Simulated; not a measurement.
# CH5FGeSe: a spread of methods and bases

Aim: run CH5FGeSe under a spread of inputs, and see what each costs and gives.

Computed with an electronic-structure code, Gaussian basis. Level: the settings change from run to run.

### 1 The relaxed structure

The structure was relaxed beforehand with PBE0-D4 in a triple-zeta def2 set.

SMILES `[CH3][GeH]([F])[SeH]`, 9 atoms, charge 0, spin multiplicity 1.

Atoms are counted from 1 here; the program's logs count them from 0.

Bond lengths: C1–Ge2 1.935 Å, C1–H5 1.090 Å, C1–H6 1.090 Å, C1–H7 1.091 Å, Ge2–F3 1.746 Å, Ge2–Se4 2.341 Å, Ge2–H8 1.535 Å, Se4–H9 1.469 Å. Angles: Ge2–C1–H5 110.1°, Ge2–C1–H6 109.5°, Ge2–C1–H7 109.4°, H5–C1–H6 109.2°, H5–C1–H7 109.5°, H6–C1–H7 109.0°, C1–Ge2–F3 105.5°, C1–Ge2–Se4 113.1°, C1–Ge2–H8 116.4°, F3–Ge2–Se4 108.8°, F3–Ge2–H8 105.5°, Se4–Ge2–H8 107.0°, Ge2–Se4–H9 92.4°.

### 2 B2GP-PLYP/def2-SVPD

Set apart from the defaults: finite nuclei, high accuracy.

Contents of in.yaml:

```yaml
crystal:
  periodic: [false, false, false]
  atoms:
    - {symbol: C, position_ang: [0.026442, 0.624333, -1.057753]}
    - {symbol: Ge, position_ang: [0.372631, -0.728714, 0.281272]}
    - {symbol: F, position_ang: [1.905238, -0.294190, 0.997040]}
    - {symbol: Se, position_ang: [-1.254155, -0.796588, 1.962841]}
    - {symbol: H, position_ang: [-0.911182, 0.411406, -1.571680]}
    - {symbol: H, position_ang: [-0.039811, 1.601857, -0.579592]}
    - {symbol: H, position_ang: [0.843612, 0.636632, -1.780079]}
    - {symbol: H, position_ang: [0.551032, -2.165480, -0.229985]}
    - {symbol: H, position_ang: [-1.405307, 0.664544, 1.960837]}
basis:
  gaussian: {orbitals: def2-SVPD, nuclear_model: gaussian}
hamiltonian: {xc: {name: B2GP-PLYP}}
accuracy: high
```

The run is started by

```bash
> dft run in.yaml --threads 4 --pin off --events-out ev --progress --plain --max-ram 10444MiB
```

Log:

```text
Functional definition: B2GP-PLYP
  name "B2GP-PLYP"
  cite "Karton, Tarnopolsky, Lamère, Schatz & Martin, J. Phys. Chem. A 112, 12868 (2008) doi:10.1021/jp801805p"
  cite "Becke, Phys. Rev. A 38, 3098 (1988) doi:10.1103/PhysRevA.38.3098"
  cite "Lee, Yang & Parr, Phys. Rev. B 37, 785 (1988) doi:10.1103/PhysRevB.37.785"
  parameter a = 0.65
  parameter c = 0.36
  exchange = (1 - a)*b88_x + a*exact_x
  correlation = (1 - c)*lyp_c + c*(mp2_os + mp2_ss)
3162 factors; integrals over basis functions are off by at most 4.8e-9 eV
mean field evaluation 1: about -125642.0190 eV, gradient 4.1e1 eV
mean field evaluation 2: about -125642.0490 eV, gradient 4.1e1 eV
mean field evaluation 4: about -125645.3801 eV, gradient 4.1e0 eV
mean field evaluation 8: about -125645.4187 eV, gradient 7.5e-2 eV
mean field evaluation 16: about -125645.4187 eV, gradient 3.6e-5 eV
mean field -125645.41873219 eV, -4617.3839728842 hartree, gradient 2.9e-8 eV, S^2 0.000000; 0 other end points of the search recorded, 0 dependent functions left out
20 core orbitals not correlated: weight in the atoms' cores, before any rotation towards them, 1.000 or more for the frozen orbitals, at most 0.000 for the correlated occupied ones
reference -125645.41875349 eV, -4617.3839736671 hartree; 23, 23 occupied and 119, 119 virtual orbitals, 3162 factors
second order -25.92940689 eV of doubles, -0.00000000 eV of singles
Total energy: -125654.75333997 eV, -4617.7270133931 hartree
```

Wall time 14 s (4 threads of Arm Neoverse V1, shared host); peak memory 0.92 GiB.

### 3 BLYP/def2-mTZVPP

Options: charge -1, multiplicity 2, atoms shaken by 0.15 Å.

Contents of in.yaml:

```yaml
crystal:
  periodic: [false, false, false]
  atoms:
    - {symbol: C, position_ang: [0.332531, 0.497228, -1.068197]}
    - {symbol: Ge, position_ang: [0.357244, -0.724423, 0.399277]}
    - {symbol: F, position_ang: [1.857395, -0.030821, 0.757895]}
    - {symbol: Se, position_ang: [-1.257426, -0.494860, 2.078723]}
    - {symbol: H, position_ang: [-0.921671, 0.418287, -1.784564]}
    - {symbol: H, position_ang: [-0.113589, 1.586021, -0.693894]}
    - {symbol: H, position_ang: [1.205694, 0.870331, -1.673962]}
    - {symbol: H, position_ang: [0.418398, -2.228214, -0.281379]}
    - {symbol: H, position_ang: [-1.522114, 0.771421, 1.703141]}
basis:
  gaussian: {orbitals: def2-mTZVPP}
total_charge: -1
magnetization: {spin_polarized: true, initial_magnetization: 1}
hamiltonian: {xc: {name: BLYP}}
```

Launched as before.

Log:

```text
Functional definition: BLYP
  name "BLYP"
  cite "Becke, Phys. Rev. A 38, 3098 (1988) doi:10.1103/PhysRevA.38.3098"
  cite "Lee, Yang & Parr, Phys. Rev. B 37, 785 (1988) doi:10.1103/PhysRevB.37.785"
  parameter beta = 0.0042
  parameter a = 0.04918
  parameter b = 0.132
  parameter c = 0.2533
  parameter d = 0.349
  exchange = b88_x(beta = beta)
  correlation = lyp_c(a = a, b = b, c = c, d = d)
1339 factors; their error is unknown
mean field evaluation 1: about -125699.0077 eV, gradient 3.8e1 eV
mean field evaluation 2: about -125683.6281 eV, gradient 6.4e1 eV
mean field evaluation 4: about -125704.5271 eV, gradient 6.2e0 eV
mean field evaluation 8: about -125704.6662 eV, gradient 1.5e-1 eV
mean field evaluation 16: about -125704.6189 eV, gradient 9.7e-4 eV
mean field -125704.61891321 eV, -4619.5595394096 hartree, gradient 6.7e-5 eV, S^2 0.751170; 2 other end points of the search recorded, 0 dependent functions left out
reference -125704.61925402 eV, -4619.5595519339 hartree; 44, 43 occupied and 96, 97 virtual orbitals, 1339 factors
Total energy: -125704.61925402 eV, -4619.5595519339 hartree
```

Run time: 3.5 s. Hardware: 4 threads of Arm Neoverse V1, shared host.

⟨S²⟩ 0.751.

### 4 B97/STO-3G

This run has multiplicity 3.

Contents of in.yaml:

```yaml
crystal:
  periodic: [false, false, false]
  atoms:
    - {symbol: C, position_ang: [0.026442, 0.624333, -1.057753]}
    - {symbol: Ge, position_ang: [0.372631, -0.728714, 0.281272]}
    - {symbol: F, position_ang: [1.905238, -0.294190, 0.997040]}
    - {symbol: Se, position_ang: [-1.254155, -0.796588, 1.962841]}
    - {symbol: H, position_ang: [-0.911182, 0.411406, -1.571680]}
    - {symbol: H, position_ang: [-0.039811, 1.601857, -0.579592]}
    - {symbol: H, position_ang: [0.843612, 0.636632, -1.780079]}
    - {symbol: H, position_ang: [0.551032, -2.165480, -0.229985]}
    - {symbol: H, position_ang: [-1.405307, 0.664544, 1.960837]}
basis:
  gaussian: {orbitals: STO-3G}
magnetization: {spin_polarized: true, initial_magnetization: 2}
hamiltonian: {xc: {name: B97}}
```

Launched as before.

Log (excerpt; [...] marks lines left out):

```text
Functional definition: B97
  name "B97"
  cite "Becke, J. Chem. Phys. 107, 8554 (1997) doi:10.1063/1.475007"
[...]
      + integral(e_c_pw_opposite_spin*poly(b97_u_opposite, cos0, cos1, cos2))
575 factors; integrals over basis functions are off by at most 2.8e-5 eV
[...]
mean field -124262.23976347 eV, -4566.5530833361 hartree, gradient 7.1e-6 eV, S^2 2.002103; 6 other end points of the search recorded, 0 dependent functions left out
reference -124262.23977789 eV, -4566.5530838662 hartree; 44, 42 occupied and 7, 9 virtual orbitals, 575 factors
Total energy: -124262.23977789 eV, -4566.5530838662 hartree
```

Wall time 7 s (4 threads of Arm Neoverse V1, shared host).

⟨S²⟩ 2.002.

### 5 MP2/aug-pcseg-2

Changes to in.yaml since step 4:

```diff
@@ -13,4 +13,5 @@
 basis:
-  gaussian: {orbitals: STO-3G}
-magnetization: {spin_polarized: true, initial_magnetization: 2}
-hamiltonian: {xc: {name: B97}}
+  gaussian: {orbitals: aug-pcseg-2}
+hamiltonian: {xc: {name: HF}}
+correlation: {method: mp2}
+output: {forces: true}
```

Same command.

Log (excerpt; [...] marks lines left out):

```text
Functional definition: HF
  name "HF"
  cite "Fock, Z. Phys. 61, 126 (1930) doi:10.1007/BF01340294"
  parent pbe
[...]
2008 factors; integrals over basis functions are off by at most 9.2e-4 eV
[...]
mean field -125596.65606446 eV, -4615.5919778978 hartree, gradient 1.5e-6 eV, S^2 0.000000; 0 other end points of the search recorded, 0 dependent functions left out
20 core orbitals not correlated: weight in the atoms' cores, before any rotation towards them, 1.000 or more for the frozen orbitals, at most 0.000 for the correlated occupied ones
reference -125596.65606446 eV, -4615.5919778978 hartree; 23, 23 occupied and 282, 282 virtual orbitals, 2008 factors
second order -23.18372426 eV of doubles, -0.00000000 eV of singles
[...]
Total energy: -125619.83978872 eV, -4616.4439640500 hartree
Atom 0 at     0.026442     0.624333    -1.057753 Å, force     0.014037    -0.074537     0.077079 eV/Å
Atom 1 at     0.372631    -0.728714     0.281272 Å, force    -0.052212    -0.008059    -0.082683 eV/Å
Atom 2 at     1.905238    -0.294190     0.997040 Å, force    -0.122001    -0.034202    -0.049970 eV/Å
Atom 3 at    -1.254155    -0.796588     1.962841 Å, force     0.109906     0.284547    -0.145558 eV/Å
Atom 4 at    -0.911182     0.411406    -1.571680 Å, force     0.124576     0.020039     0.073249 eV/Å
Atom 5 at    -0.039811     1.601857    -0.579592 Å, force     0.009867    -0.140739    -0.044157 eV/Å
Atom 6 at     0.843612     0.636632    -1.780079 Å, force    -0.105256    -0.018161     0.102739 eV/Å
Atom 7 at     0.551032    -2.165480    -0.229985 Å, force    -0.040585     0.275232     0.101101 eV/Å
Atom 8 at    -1.405307     0.664544     1.960837 Å, force     0.061667    -0.304120    -0.031800 eV/Å
Dipole moment:    -0.297453     0.122597    -0.419037 e Å
```

Wall time 36 s (4 threads of Arm Neoverse V1, shared host); peak memory 1.6 GiB.

Largest force 0.338 eV/Å, dipole 2.54 D.

### 6 wPBEh/cc-pVDZ

This run has charge +1, multiplicity 2, restricted open-shell orbitals.

Changes to in.yaml since step 5:

```diff
@@ -13,5 +13,6 @@
 basis:
-  gaussian: {orbitals: aug-pcseg-2}
-hamiltonian: {xc: {name: HF}}
-correlation: {method: mp2}
+  gaussian: {orbitals: cc-pVDZ}
+total_charge: 1
+magnetization: {spin_polarized: false, initial_magnetization: 1}
+hamiltonian: {xc: {name: wPBEh}}
 output: {forces: true}
```

Launched as before.

Log (excerpt; [...] marks lines left out):

```text
Functional definition: wPBEh
  name "wPBEh"
  cite "Heyd, Scuseria & Ernzerhof, J. Chem. Phys. 118, 8207 (2003) doi:10.1063/1.1564060"
  cite "Krukau, Vydrov, Izmaylov & Scuseria, J. Chem. Phys. 125, 224106 (2006) doi:10.1063/1.2404663"
  cite "Heyd & Scuseria, J. Chem. Phys. 120, 7274 (2004) doi:10.1063/1.1668634"
  cite "Ernzerhof & Perdew, J. Chem. Phys. 109, 3313 (1998) doi:10.1063/1.476928"
  cite "Perdew, Burke & Ernzerhof, Phys. Rev. Lett. 77, 3865 (1996) doi:10.1103/PhysRevLett.77.3865"
  parent pbe
[...]
1128 factors; integrals over basis functions are off by at most 1.3e-3 eV
86 factors; integrals over basis functions are off by at most 4.4e-7 eV
[...]
mean field -125675.20233463 eV, -4618.4785000860 hartree, gradient 1.9e-5 eV, S^2 0.750000; 6 other end points of the search recorded, 0 dependent functions left out
[...]
reference -125675.20236876 eV, -4618.4785013401 hartree; 43, 42 occupied and 64, 65 virtual orbitals, 1128 factors
Total energy: -125675.20236876 eV, -4618.4785013401 hartree
Atom 0 at     0.026442     0.624333    -1.057753 Å, force    -0.637926     0.016503     0.526628 eV/Å
Atom 1 at     0.372631    -0.728714     0.281272 Å, force     2.096675    -0.130795    -2.415725 eV/Å
Atom 2 at     1.905238    -0.294190     0.997040 Å, force    -0.313143     0.025516     0.502272 eV/Å
Atom 3 at    -1.254155    -0.796588     1.962841 Å, force    -0.965216    -0.286611     1.129563 eV/Å
Atom 4 at    -0.911182     0.411406    -1.571680 Å, force    -0.269754    -0.041310    -0.229248 eV/Å
Atom 5 at    -0.039811     1.601857    -0.579592 Å, force     0.007445     0.329627     0.115565 eV/Å
Atom 6 at     0.843612     0.636632    -1.780079 Å, force     0.383091    -0.243130    -0.084198 eV/Å
Atom 7 at     0.551032    -2.165480    -0.229985 Å, force    -0.249418    -0.066321     0.308553 eV/Å
Atom 8 at    -1.405307     0.664544     1.960837 Å, force    -0.051754     0.396520     0.146591 eV/Å
Dipole moment:    -0.849762     0.154594    -0.018331 e Å
```

Run time: 9.5 s. Hardware: 4 threads of Arm Neoverse V1, shared host.

Largest force 3.201 eV/Å.

(Part 1 of 2 ends here.)
